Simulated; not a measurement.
# Ge: response to strain, part 2 of 2

Ge is deformed so: zz strain of -3 %. What stress and forces result, by LAPW, PAW and all-electron datasets made for the crystal?

DFT PBEsol; a Materials Project cell. «Crystal datasets» are all-electron PAW datasets made for this crystal.

### 5 Datasets made for this crystal

File input.yaml:

```yaml
crystal:
  lattice:
    - [3.9975858431, 0.0, 0.0]
    - [-1.9987929216, 3.462010894, 0.0]
    - [0.0, 0.0, 6.4013966115]
  atoms:
    - { symbol: Ge, position: [0.6666666667, 0.3333333333, 0.06290125] }
    - { symbol: Ge, position: [0.3333333333, 0.6666666667, 0.56290125] }
    - { symbol: Ge, position: [0.6666666667, 0.3333333333, 0.43709875] }
    - { symbol: Ge, position: [0.3333333333, 0.6666666667, 0.93709875] }
kpoints:
  mp_grid: { grid: [11, 11, 6] }
scf:
  occupations: { method: fermi_dirac, width: 0.05 }
hamiltonian:
  xc: pbesol
  pseudopotentials: { kind: all_electron, datasets: crystal }
output:
  forces: true
  stress: true
  eigenvalues: true
  efg: { contact_densities: true }
```

Run with:

```
dft run input.yaml --threads 1 --pin off --max-ram 6144MiB --backend cpu --events-out ev --progress --plain --runs-dir out
```

Log:

```text
hamiltonian.pseudopotentials.datasets: crystal makes datasets for this crystal and solves the spheres of its atoms anew in each pass: cutoff 160.0 eV, the density's 960.0 eV; for an error of 0.50 meV an atom under PBE, 2.0 meV for the cell; an energy difference from a run of another recipe may be off by several times the error for the cell, under r2SCAN by more, where some 0.1 meV an atom stays at smaller errors; Ge in spheres of 1.196 Å, 4 of its electrons in bands, 10 on its site; only band paths and densities of states list, in semicore columns, the levels of the semicore shells that are solved separately: 3d of Ge
band count auto-derived: 14 (N_el = 16.0; filled up to band 8; 12 by the electrons, moments and atoms)
Engine: dft
Pseudopotentials: kind: all_electron
Pseudopotential: Ge, paw, valence charge 14, recommended cutoff 160 eV (normal), Koelling and Harmon's equation, gaussian nucleus
Functional definition: PBEsol
  exchange = pbesol_x
  correlation = pbesol_c
Crystal: 4 atoms, lattice volume = 88.593 Å³
Basis set: ecut = 160 eV, 391 PW (Γ), exchange–correlation on 48×48×72 points (8 copies of the dense FFT grid, shifted against one another)
Bands: 14, of which v1, the nominal top of the filled ones, is band 8 counted from 1 (7 counted from 0)
Symmetry: 24 space group operations
Space group: P63/mmc (ITA 194), of the structure as read, at distance tolerance 4.5e-5 Å
k-points: 64 of 726
Non-local potential: Ge, projectors of the file, l = 0: 1, l = 1: 1
PAW form: soft (Blöchl's): semilocal exchange-correlation on the pseudo side does not see the compensation charge
PAW one-centre angular grid: Ge, 110 points (default); XC on its mesh's 1863 points in the sphere
Initial density: superposition of atomic densities (neutral atoms: chi_scale 0, normalization atom)
Initial wavefunctions: pseudopotential atomic-orbital guess
Functional: x = pbesol(κ = 0.804, μ = 0.12345679012345678), c = pbesol(β = 0.046)
iter 1 solved again at ethr=7.23e-3 eV; its pass at ethr=1.00e-1 eV (dr2=1.16e0 eV) is discarded
SCF iter   1: F=—  HF=-228299.450867 eV  |F-HF|=—  |Δ(HF+E_count)|=         —  Δρ=3.44e-2  dr2=9.77e-1  ethr=7.23e-3  ⟨swp⟩=3.2  Hψ=6307  notcnv=0
preconditioner: auto → none  [insulator: Δε(μ)=0.181 eV  Ē_g=9.193 eV  σ=0.050 eV  W_gap=0.72  n_scr=10 (ndim 8)  ℏωp=15.8 eV  f_vac=0.000  D(μ)=0.09/eV (n_scr^D=0)  ε∞_Penn≈3.9]
SCF iter   2: F=—  HF=-228299.277588 eV  |F-HF|=—  |Δ(HF+E_count)|=   1.73e-1  Δρ=1.52e-2  dr2=1.73e-1  ethr=6.11e-3  ⟨swp⟩=2.1  Hψ=1796  notcnv=0
iter 3 solved again at ethr=3.50e-6 eV; its pass at ethr=1.08e-3 eV (dr2=5.59e-4 eV) is discarded
SCF iter   3: F=—  HF=-228299.244180 eV  |F-HF|=—  |Δ(HF+E_count)|=   3.34e-2  Δρ=9.72e-4  dr2=5.99e-4  ethr=3.50e-6  ⟨swp⟩=3.6  Hψ=4447  notcnv=0  defer=4
SCF iter   4: F=—  HF=-228299.243957 eV  |F-HF|=—  |Δ(HF+E_count)|=   2.23e-4  Δρ=3.19e-4  dr2=6.36e-5  ethr=3.50e-6  ⟨swp⟩=2.1  Hψ=1439  notcnv=0  defer=3
SCF iter   5: F=—  HF=-228299.243937 eV  |F-HF|=—  |Δ(HF+E_count)|=   1.97e-5  Δρ=2.72e-5  dr2=4.77e-7  ethr=3.98e-7  ⟨swp⟩=2.4  Hψ=1453  notcnv=0  defer=4
SCF iter   6: F=-228299.243939 eV  HF=-228299.243939 eV  |F-HF|=1.10e-7  |Δ(HF+E_count)|=   2.24e-6  Δρ=8.96e-6  dr2=9.37e-8  ethr=2.98e-9  ⟨swp⟩=3.4  Hψ=1988  notcnv=0  defer=3
SCF 1 converged in 6 iterations: F = -228299.243930 eV  dr2 = 9.37e-8
  Residual-converged pass: ⟨swp⟩=3.8  Hψ=1941  notcnv=0  max |occ|·‖R‖ = 6.7e-6 eV (tolerance 6.7e-6 eV)  dr2=9.45e-8  dr2_onsite=6.37e-8  max |Δocc| = 2.9e-9
SCF converged after 6 iterations
Free energy (F): -228299.243930 eV
Harris-Foulkes:  -228299.243930 eV  (|F-HF|=1.10e-7)
Internal energy: -228299.242849 eV  (E = F + TS)
E sigma→0 (E₀):  -228299.243389 eV
Entropy (-TS):   -0.001080 eV (-0.270 meV/atom)
Past the cutoff: the bands carry plane waves up to 1.75 times it, of which those up to 1.5 times it add -0.000167 eV an atom, each by itself; the spheres take 0.000147 eV an atom off the energy for waves past 1.75 times it
By the cutoff:   a pressure is off by up to 0.006 GPa (1.2 times the spheres' own share and the shells' term, over an atom's volume, and 0.004 GPa: a bound that held against runs at twice the plane waves)
Past the cutoffs: a stress includes 0.0017 GPa for waves and charges beyond them, in addition to the slope of what the spheres take
In the spheres:  the bands' charges fall short by 1.3e-6 e at most (sound up to 1e-3), those of shells solved beside the bands by 2.9e-7 e (sound up to 5e-4)
Fermi energy:    10.246054 eV
--- Per-component energies (eV) ---
  The terms above E_closure are by the made datasets' own strengths, without shells solved beside the bands.
--- Forces (eV/Å), atoms counted from 1 ---
  atom   1  Ge    -0.00000000     0.00000000    -0.34334595
  atom   2  Ge    -0.00000000    -0.00000000    -0.34334595
  atom   3  Ge    -0.00000000     0.00000000     0.34334595
  atom   4  Ge    -0.00000000    -0.00000000     0.34334595
  max |Σ_I F_I| component: 5.55e-17 eV/Å
--- Stress (GPa, compression-positive) ---
        0.265998      -0.000000       0.000000
       -0.000000       0.265998       0.000000
        0.000000       0.000000       6.289213
  P = ⅓ Tr σ = 2.2737 GPa (22.737 kbar)
  It holds what live shells' own plane waves past their cutoff add
--- PAW observables at the nuclei: V_zz in 10²¹ V/m², potentials from the cell's mean, atoms counted from 1 ---
  atom   1  Ge V_zz =    -1.180125   η = 0.0000   by run symmetry: allowed
            electrostatic potential = -4320.013293 V   contact ρ = 209915.932961 e/Å³
  atom   2  Ge V_zz =    -1.180125   η = 0.0000   by run symmetry: allowed
            electrostatic potential = -4320.013293 V   contact ρ = 209915.932961 e/Å³
  atom   3  Ge V_zz =    -1.180125   η = 0.0000   by run symmetry: allowed
            electrostatic potential = -4320.013293 V   contact ρ = 209915.932961 e/Å³
  atom   4  Ge V_zz =    -1.180125   η = 0.0000   by run symmetry: allowed
            electrostatic potential = -4320.013293 V   contact ρ = 209915.932961 e/Å³
--- Band table (eV; the first three rows and the last of 64) ---
  k-point 0: bands = ["-2.8029", "-0.4630", "2.3544", "8.5362", "8.5362", "9.8813", "10.0820", "10.3704", "10.3704", "10.5339", "12.2895", "12.2895"]
  k-point 1: bands = ["-2.7114", "-0.7944", "2.8628", "8.6181", "8.6181", "8.6774", "9.9829", "10.1538", "10.1538", "11.5056", "12.4949", "12.4949"]
  k-point 2: bands = ["-2.4397", "-1.4168", "4.0101", "7.0303", "8.8576", "8.8576", "9.6997", "9.6997", "10.2852", "11.3587", "12.9506", "12.9506"]
  k-point 63: bands = ["0.2601", "0.2601", "2.0399", "2.0399", "5.8823", "5.8823", "8.2015", "8.2015", "11.6318", "11.6318", "14.5186", "14.5186"]
```

It took 8.9 s on 1 thread of Intel Xeon Platinum 8375C at 2.90GHz (Ice Lake), shared host; peak memory 0.56 GiB.

Read from it: pressure 2.27 GPa; no gap; largest force 0.343 eV/Å; Vzz Ge1 -1.18 (η = 0.00) (10²¹ V/m²).

### 6 Side by side

Stress (GPa, compression positive):

| method | xx | yy | zz | yz | xz | xy |
| --- | --- | --- | --- | --- | --- | --- |
| LAPW | 0.27 | 0.27 | 6.29 | 0.00 | 0.00 | 0.00 |
| PAW | 0.27 | 0.27 | 6.29 | 0.00 | 0.00 | 0.00 |
| crystal datasets | 0.27 | 0.27 | 6.29 | 0.00 | 0.00 | 0.00 |

Forces (eV/Å):

```csv
atom,LAPW x,LAPW y,LAPW z,PAW x,PAW y,PAW z,crystal datasets x,crystal datasets y,crystal datasets z
Ge1,0.000,0.000,-0.343,0.000,0.000,-0.344,0.000,0.000,-0.343
Ge2,0.000,0.000,-0.343,0.000,0.000,-0.344,0.000,0.000,-0.343
Ge3,0.000,0.000,0.343,0.000,0.000,0.344,0.000,0.000,0.343
Ge4,0.000,0.000,0.343,0.000,0.000,0.344,0.000,0.000,0.343
```

```
          method  pressure (GPa)  largest force (eV/Å)  Vzz Ge1 (10²¹ V/m²)  SCF cycles, all passes
            LAPW            2.28                 0.343                    –                       8
             PAW            2.28                 0.344                -1.18                       8
crystal datasets            2.27                 0.343                -1.18                       6
```

### 7 Outcome

The summary covers parts 1 to 2.

```
                                 quantity                                           value
                                 pressure  LAPW 2.28, PAW 2.28, crystal datasets 2.27 GPa
largest shear or deviatoric stress (LAPW)                                        4.01 GPa
```

**Reading.** The largest part of the stress beyond the pressure is 4.01 GPa in size, in the zz component; the atoms are carried along and not relaxed. No run of the undeformed cell stands beside it, so the pressure holds what the given cell had before the change. PAW: stress within 0.01 GPa of LAPW, forces within 1 meV/Å. Crystal datasets: stress within 0.01 GPa of LAPW, forces within 1 meV/Å.
